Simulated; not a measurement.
Relaxation of a periodic cell of 17 atoms, NaMg₈O₈ (host MgO, host structure Fm-3m, interstitial Na), cell charge +1, to a largest force component of 0.03 eV/Å in at most 60 steps.

All numbers below come from DFT LDA, scalar-relativistic, plane waves, PAW. Settings: PAW set soft_1, cutoff 420 eV, k mesh 2x2x2, gaussian smearing 0.05 eV, no spin polarisation.

```xyz
17
Lattice="0.0000 4.2110 4.2110 4.2110 0.0000 4.2110 4.2110 4.2110 0.0000" Properties=species:S:1:pos:R:3:forces:R:3
Mg 0.000 0.000 0.000 0.31 0.25 0.26
O 2.106 2.106 2.106 0.05 0.10 0.08
Mg 2.106 2.106 0.000 -0.25 -0.30 0.27
O 4.211 4.211 2.106 -0.10 -0.05 0.08
Mg 2.106 0.000 2.106 -0.26 0.27 -0.30
O 4.211 2.106 4.211 -0.09 0.08 -0.05
Mg 4.211 2.106 2.106 -3.16 3.11 3.02
O 6.316 4.211 4.211 2.47 -2.52 -2.60
Mg 0.000 2.106 2.106 0.29 -0.28 -0.26
O 2.106 4.211 4.211 0.07 -0.08 -0.09
Mg 2.106 4.211 2.106 4.06 -4.14 4.43
O 4.211 6.316 4.211 -0.72 0.71 -0.69
Mg 2.106 2.106 4.211 3.63 4.07 -3.82
O 4.211 4.211 6.316 -1.12 -1.03 1.07
Mg 4.211 4.211 4.211 -3.90 -3.48 -3.59
O 6.316 6.316 6.316 1.25 1.37 1.34
Na 5.337 5.210 5.245 -2.55 1.91 0.86
```

**Question.** Where does it end, and by what steps?

**Answer.** The run converged. Limits of this set-up: coarse k mesh, PAW files made for another functional, charged cell in a uniform background, uncorrected. After 4 steps the energy has fallen by 3.211 eV; Mg11 moved furthest, 0.22 Å.

| step | energy less start (eV) | largest force component (eV/Å) | accepted |
| --- | --- | --- | --- |
| 0 | 0.0000 | 4.426 | yes |
| 1 | -1.8705 | 2.675 | yes |
| 2 | -3.1842 | 0.462 | yes |
| 3 | -3.2107 | 0.043 | yes |
| 4 | -3.2111 | 0.003 | yes |

```xyz
17
Lattice="0.0000 4.2110 4.2110 4.2110 0.0000 4.2110 4.2110 4.2110 0.0000" Properties=species:S:1:pos:R:3
Mg -0.012 -0.019 -0.017
O 2.114 2.106 2.108
Mg 2.126 2.118 -0.017
O 4.212 4.204 2.108
Mg 2.126 -0.019 2.120
O 4.212 2.106 4.206
Mg 4.093 2.225 2.227
O 6.374 4.155 4.157
Mg -0.012 2.118 2.120
O 2.114 4.204 4.206
Mg 2.232 4.085 2.227
O 4.162 6.367 4.157
Mg 2.232 2.225 4.087
O 4.162 4.155 6.369
Mg 4.093 4.085 4.087
O 6.374 6.367 6.369
Na 5.268 5.261 5.263
```

Whether the end is a true minimum wasn't checked by a vibrational analysis.

Time of the run: 30 s on 1 thread of Arm Neoverse V1, with other jobs on the host, peak memory 0.4 GiB.
